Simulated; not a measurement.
# BH6NOSSi: a spread of methods and bases

How do the results and run time of BH6NOSSi respond when the settings are drawn wide?

Program: an electronic-structure code, Gaussian basis. Level of theory: the settings change from run to run. These are calculated values, not measurements.

**1. The molecule**

An earlier PBE0-D4 in a triple-zeta def2 set relaxation fixed the geometry.

SMILES `NB(S)O[SiH3]`, 11 atoms, charge 0, spin multiplicity 1.

Atoms are counted from 1 here; the program's logs count them from 0.

Bond lengths: N1–B2 1.401 Å, N1–H6 1.005 Å, N1–H7 1.002 Å, B2–S3 1.840 Å, B2–O4 1.366 Å, S3–H8 1.341 Å, O4–Si5 1.642 Å, Si5–H9 1.484 Å, Si5–H10 1.485 Å, Si5–H11 1.483 Å. Angles: B2–N1–H6 120.7°, B2–N1–H7 124.5°, H6–N1–H7 114.7°, N1–B2–S3 122.6°, N1–B2–O4 118.8°, S3–B2–O4 118.6°, B2–S3–H8 96.7°, B2–O4–Si5 138.1°, O4–Si5–H9 109.0°, O4–Si5–H10 111.0°, O4–Si5–H11 108.0°, H9–Si5–H10 109.6°, H9–Si5–H11 109.5°, H10–Si5–H11 109.8°.

**2. r2SCANh/def2-TZVPP**

This run has unrestricted orbitals, atoms shaken by 0.15 Å, finite nuclei, the search for lower states set to light.

File in.yaml:

```yaml
crystal:
  periodic: [false, false, false]
  atoms:
    - {symbol: N, position_ang: [0.833139, 1.619760, 0.653392]}
    - {symbol: B, position_ang: [0.470925, 0.391787, 0.028294]}
    - {symbol: S, position_ang: [1.780148, -0.670819, -0.195807]}
    - {symbol: O, position_ang: [-0.363072, 0.089990, -0.034901]}
    - {symbol: Si, position_ang: [-1.732370, -1.089147, -0.846996]}
    - {symbol: H, position_ang: [-0.090936, 2.324692, 0.688753]}
    - {symbol: H, position_ang: [1.684745, 2.316098, 1.267125]}
    - {symbol: H, position_ang: [2.908716, -0.045432, 0.303455]}
    - {symbol: H, position_ang: [-2.498903, -1.858200, 0.496696]}
    - {symbol: H, position_ang: [-0.467691, -2.245900, -0.670345]}
    - {symbol: H, position_ang: [-2.535087, -1.262543, -1.719177]}
basis:
  gaussian: {orbitals: def2-TZVPP, nuclear_model: gaussian}
magnetization: {spin_polarized: true, initial_magnetization: 0}
hamiltonian: {xc: {name: r2SCANh}}
scf: {lower_state_search: light}
output: {forces: true}
```

Launch:

```sh
$ dft run in.yaml --threads 2 --pin off --events-out ev --progress --plain --max-ram 31744MiB --backend cpu
```

Log (excerpt; [...] marks lines left out):

```text
Functional definition: r2SCANh
  name "r2SCANh"
  cite "Bursch, Neugebauer, Ehlert & Grimme, J. Chem. Phys. 156, 134105 (2022) doi:10.1063/5.0086040"
  cite "Furness, Kaplan, Ning, Perdew & Sun, J. Phys. Chem. Lett. 11, 8208 (2020) doi:10.1021/acs.jpclett.0c02405"
  cite "Furness, Kaplan, Ning, Perdew & Sun, J. Phys. Chem. Lett. 11, 9248 (2020) doi:10.1021/acs.jpclett.0c03077"
  parent r2scan
[...]
1401 factors; their error is unknown
[...]
mean field -23006.85883642 eV, -845.4864676293 hartree, gradient 5.9e-5 eV, S^2 0.000000; 1 other end points of the search recorded, 0 dependent functions left out
[...]
reference -23006.85885180 eV, -845.4864681947 hartree; 28, 28 occupied and 233, 233 virtual orbitals, 1401 factors
Total energy: -23006.85885180 eV, -845.4864681947 hartree
Atom 0 at     0.833139     1.619760     0.653392 Å, force     0.208083     9.268371     3.779613 eV/Å
Atom 1 at     0.470925     0.391787     0.028294 Å, force    82.481986    30.786416     8.584645 eV/Å
Atom 2 at     1.780148    -0.670819    -0.195807 Å, force     6.164828    -3.477050    -0.852847 eV/Å
Atom 3 at    -0.363072     0.089990    -0.034901 Å, force   -90.723595   -31.104561    -9.912949 eV/Å
Atom 4 at    -1.732370    -1.089147    -0.846996 Å, force    10.405429    -3.024338    12.718217 eV/Å
Atom 5 at    -0.090936     2.324692     0.688753 Å, force     3.140578    -2.335831     0.063285 eV/Å
Atom 6 at     1.684745     2.316098     1.267125 Å, force    -3.291127    -3.620819    -2.985473 eV/Å
Atom 7 at     2.908716    -0.045432     0.303455 Å, force    -1.019881    -0.289146    -0.516032 eV/Å
Atom 8 at    -2.498903    -1.858200     0.496696 Å, force     0.847077     2.025789    -1.825950 eV/Å
Atom 9 at    -0.467691    -2.245900    -0.670345 Å, force    -2.056733     1.586967    -1.224953 eV/Å
Atom 10 at    -2.535087    -1.262543    -1.719177 Å, force    -6.156647     0.184202    -7.827555 eV/Å
Dipole moment:    -0.980077     0.203613    -0.318798 e Å
```

Run time: 20 s. Hardware: 2 threads of AMD EPYC 7R13, shared host; peak memory 1 GiB.

Largest force 96.419 eV/Å, dipole 5.05 D, ⟨S²⟩ 0.000.

**3. RPBE/aug-pcseg-2**

Options: finite nuclei.

File in.yaml:

```yaml
crystal:
  periodic: [false, false, false]
  atoms:
    - {symbol: N, position_ang: [0.720380, 1.819559, 0.567795]}
    - {symbol: B, position_ang: [0.521147, 0.488993, 0.178140]}
    - {symbol: S, position_ang: [1.900603, -0.720850, 0.036471]}
    - {symbol: O, position_ang: [-0.747091, 0.071754, -0.110918]}
    - {symbol: Si, position_ang: [-1.510385, -1.319681, -0.530969]}
    - {symbol: H, position_ang: [-0.054442, 2.456536, 0.636416]}
    - {symbol: H, position_ang: [1.611750, 2.218252, 0.792995]}
    - {symbol: H, position_ang: [2.878339, 0.111692, 0.423207]}
    - {symbol: H, position_ang: [-2.325391, -1.788038, 0.617374]}
    - {symbol: H, position_ang: [-0.530502, -2.370276, -0.908809]}
    - {symbol: H, position_ang: [-2.399011, -1.024939, -1.681099]}
basis:
  gaussian: {orbitals: aug-pcseg-2, nuclear_model: gaussian}
hamiltonian: {xc: {name: RPBE}}
```

Launch:

```sh
$ dft run in.yaml --threads 2 --pin off --events-out ev --progress --plain --max-ram 31744MiB --backend cuda --devices 0, --max-vram 18GiB
```

Log:

```text
Functional definition: RPBE
  name "RPBE"
  cite "Hammer, Hansen & Nørskov, Phys. Rev. B 59, 7413 (1999) doi:10.1103/PhysRevB.59.7413"
  cite "Perdew, Burke & Ernzerhof, Phys. Rev. Lett. 77, 3865 (1996) doi:10.1103/PhysRevLett.77.3865"
  parameter kappa = 0.804
  parameter beta = 0.06672455060314922
  exchange = rpbe_x(kappa = kappa, mu = beta*pi^2/3)
  correlation = pbe_c(beta = beta)
1605 factors; their error is unknown
mean field evaluation 1: about -23013.8557 eV, gradient 9.1e1 eV
mean field evaluation 2: about -22898.3433 eV, gradient 2.1e2 eV
mean field evaluation 4: about -23027.9123 eV, gradient 2.6e1 eV
mean field evaluation 8: about -23029.3340 eV, gradient 2.6e-1 eV
mean field evaluation 16: about -23029.2930 eV, gradient 1.7e-4 eV
mean field -23029.29300009 eV, -846.3109079379 hartree, gradient 6.2e-5 eV, S^2 0.000000; 0 other end points of the search recorded, 0 dependent functions left out
reference -23029.29307771 eV, -846.3109107904 hartree; 28, 28 occupied and 348, 348 virtual orbitals, 1605 factors
Total energy: -23029.29307771 eV, -846.3109107904 hartree
```

Run time: 2.8 s. Hardware: 1 × H100 (card shared with other runs) with 2 threads of AMD EPYC 7R13, shared host; peak host memory 0.88 GiB.

**4. PBE0-DH/ANO-RCC-VTZP**

Set apart from the defaults: multiplicity 3, atoms shaken by 0.08 Å, relativity set to scalar, the search for lower states set to off.

File in.yaml:

```yaml
crystal:
  periodic: [false, false, false]
  atoms:
    - {symbol: N, position_ang: [0.749844, 2.019163, 0.633647]}
    - {symbol: B, position_ang: [0.452700, 0.432900, 0.189654]}
    - {symbol: S, position_ang: [2.042237, -0.729542, -0.035897]}
    - {symbol: O, position_ang: [-0.819324, 0.156682, -0.275953]}
    - {symbol: Si, position_ang: [-1.665955, -1.407633, -0.438981]}
    - {symbol: H, position_ang: [-0.043715, 2.291719, 0.545366]}
    - {symbol: H, position_ang: [1.683220, 2.199493, 0.819613]}
    - {symbol: H, position_ang: [2.950819, 0.101401, 0.342582]}
    - {symbol: H, position_ang: [-2.246173, -1.708726, 0.571705]}
    - {symbol: H, position_ang: [-0.628923, -2.325088, -0.911351]}
    - {symbol: H, position_ang: [-2.204481, -1.154164, -1.624681]}
basis:
  gaussian: {orbitals: ANO-RCC-VTZP}
magnetization: {spin_polarized: true, initial_magnetization: 2}
hamiltonian: {xc: {name: PBE0-DH}, pseudopotentials: {relativity: scalar}}
scf: {lower_state_search: off}
output: {forces: true}
```

Launch:

```sh
$ dft run in.yaml --threads 2 --pin off --events-out ev --progress --plain --max-ram 31744MiB --backend cpu
```

Log (excerpt; [...] marks lines left out):

```text
Functional definition: PBE0-DH
  name "PBE0-DH"
  cite "Brémond & Adamo, J. Chem. Phys. 135, 024106 (2011) doi:10.1063/1.3604569"
  cite "Perdew, Burke & Ernzerhof, Phys. Rev. Lett. 77, 3865 (1996) doi:10.1103/PhysRevLett.77.3865"
[...]
1435 factors; integrals over basis functions are off by at most 9.2e-4 eV
[...]
mean field -23053.48495253 eV, -847.1999457923 hartree, gradient 3.3e-6 eV, S^2 2.010227; 0 other end points of the search recorded, 0 dependent functions left out
13 core orbitals not correlated: weight in the atoms' cores, before any rotation towards them, 1.000 or more for the frozen orbitals, at most 0.000 for the correlated occupied ones
reference -23053.48499268 eV, -847.1999472677 hartree; 16, 14 occupied and 213, 215 virtual orbitals, 1435 factors
second order -27.92527412 eV of doubles, -0.00000000 eV of singles
[...]
Atom 2 at     2.042237    -0.729542    -0.035897 Å, force    -2.305862     0.258598    -1.008621 eV/Å
Atom 3 at    -0.819324     0.156682    -0.275953 Å, force    -0.080603    -0.942400    -0.442614 eV/Å
Atom 4 at    -1.665955    -1.407633    -0.438981 Å, force     8.620685     4.437095    -5.608769 eV/Å
Atom 5 at    -0.043715     2.291719     0.545366 Å, force   -11.822920     6.473106    -0.690336 eV/Å
Atom 6 at     1.683220     2.199493     0.819613 Å, force     1.452922     1.697370     0.609154 eV/Å
Atom 7 at     2.950819     0.101401     0.342582 Å, force     1.033890     1.101190     0.507842 eV/Å
Atom 8 at    -2.246173    -1.708726     0.571705 Å, force    -4.803998    -2.308924     7.927095 eV/Å
Atom 9 at    -0.628923    -2.325088    -0.911351 Å, force     0.279933    -0.643225     0.524858 eV/Å
Atom 10 at    -2.204481    -1.154164    -1.624681 Å, force    -2.685548     0.649153    -3.083445 eV/Å
Dipole moment:    -0.214221     0.406727     0.113294 e Å
Checks for a lower state left out: starts, cluster_reference, orbital_swaps, neighbouring_geometries, increment
```

Wall time 84 s (2 threads of AMD EPYC 7R13, shared host); peak memory 1.4 GiB.

Largest force 13.497 eV/Å, dipole 2.27 D, ⟨S²⟩ 2.010.

**5. revPBE/ANO-RCC-VTZP**

Set apart from the defaults: charge -1, multiplicity 2, D3(BJ) dispersion.

File in.yaml:

```yaml
crystal:
  periodic: [false, false, false]
  atoms:
    - {symbol: N, position_ang: [0.720380, 1.819559, 0.567795]}
    - {symbol: B, position_ang: [0.521147, 0.488993, 0.178140]}
    - {symbol: S, position_ang: [1.900603, -0.720850, 0.036471]}
    - {symbol: O, position_ang: [-0.747091, 0.071754, -0.110918]}
    - {symbol: Si, position_ang: [-1.510385, -1.319681, -0.530969]}
    - {symbol: H, position_ang: [-0.054442, 2.456536, 0.636416]}
    - {symbol: H, position_ang: [1.611750, 2.218252, 0.792995]}
    - {symbol: H, position_ang: [2.878339, 0.111692, 0.423207]}
    - {symbol: H, position_ang: [-2.325391, -1.788038, 0.617374]}
    - {symbol: H, position_ang: [-0.530502, -2.370276, -0.908809]}
    - {symbol: H, position_ang: [-2.399011, -1.024939, -1.681099]}
basis:
  gaussian: {orbitals: ANO-RCC-VTZP}
total_charge: -1
magnetization: {spin_polarized: true, initial_magnetization: 1}
hamiltonian: {xc: {name: revPBE}, dispersion: d3bj}
output: {forces: true}
```

Same command.

Log (excerpt; [...] marks lines left out):

```text
Functional definition: revPBE
  name "revPBE"
  cite "Zhang & Yang, Phys. Rev. Lett. 80, 890 (1998) doi:10.1103/PhysRevLett.80.890"
  cite "Perdew, Burke & Ernzerhof, Phys. Rev. Lett. 77, 3865 (1996) doi:10.1103/PhysRevLett.77.3865"
[...]
1748 factors; their error is unknown
[...]
mean field -23074.38626465 eV, -847.9680548453 hartree, gradient 4.0e-6 eV, S^2 0.750351; 8 other end points of the search recorded, 0 dependent functions left out
[...]
reference -23074.38635191 eV, -847.9680580517 hartree; 29, 28 occupied and 213, 214 virtual orbitals, 1748 factors
Total energy: -23074.99740903 eV, -847.9905139868 hartree
Relativity: scalar
Atom 0 at     0.720380     1.819559     0.567795 Å, force    -0.186128    -0.241763    -0.092385 eV/Å
Atom 1 at     0.521147     0.488993     0.178140 Å, force     0.529987     0.246476     0.142435 eV/Å
Atom 2 at     1.900603    -0.720850     0.036471 Å, force    -0.346649    -0.879525    -0.300402 eV/Å
Atom 3 at    -0.747091     0.071754    -0.110918 Å, force    -0.747531     0.230511    -0.083958 eV/Å
Atom 4 at    -1.510385    -1.319681    -0.530969 Å, force     0.061937    -0.384299    -0.073430 eV/Å
Atom 5 at    -0.054442     2.456536     0.636416 Å, force    -0.330403     0.342239     0.050903 eV/Å
Atom 6 at     1.611750     2.218252     0.792995 Å, force     0.658992     0.297610     0.170783 eV/Å
Atom 7 at     2.878339     0.111692     0.423207 Å, force     0.673981     0.627526     0.278460 eV/Å
Atom 8 at    -2.325391    -1.788038     0.617374 Å, force    -0.192733    -0.097009     0.213268 eV/Å
Atom 9 at    -0.530502    -2.370276    -0.908809 Å, force     0.086121    -0.219519    -0.078344 eV/Å
Atom 10 at    -2.399011    -1.024939    -1.681099 Å, force    -0.207573     0.077753    -0.227328 eV/Å
Dipole moment:    -0.856189    -1.004707    -0.388326 e Å
```

It took 29 s on 2 threads of AMD EPYC 7R13, shared host; peak memory 0.84 GiB.

Largest force 0.992 eV/Å, ⟨S²⟩ 0.750.

(Continued in part 2 of 2.)
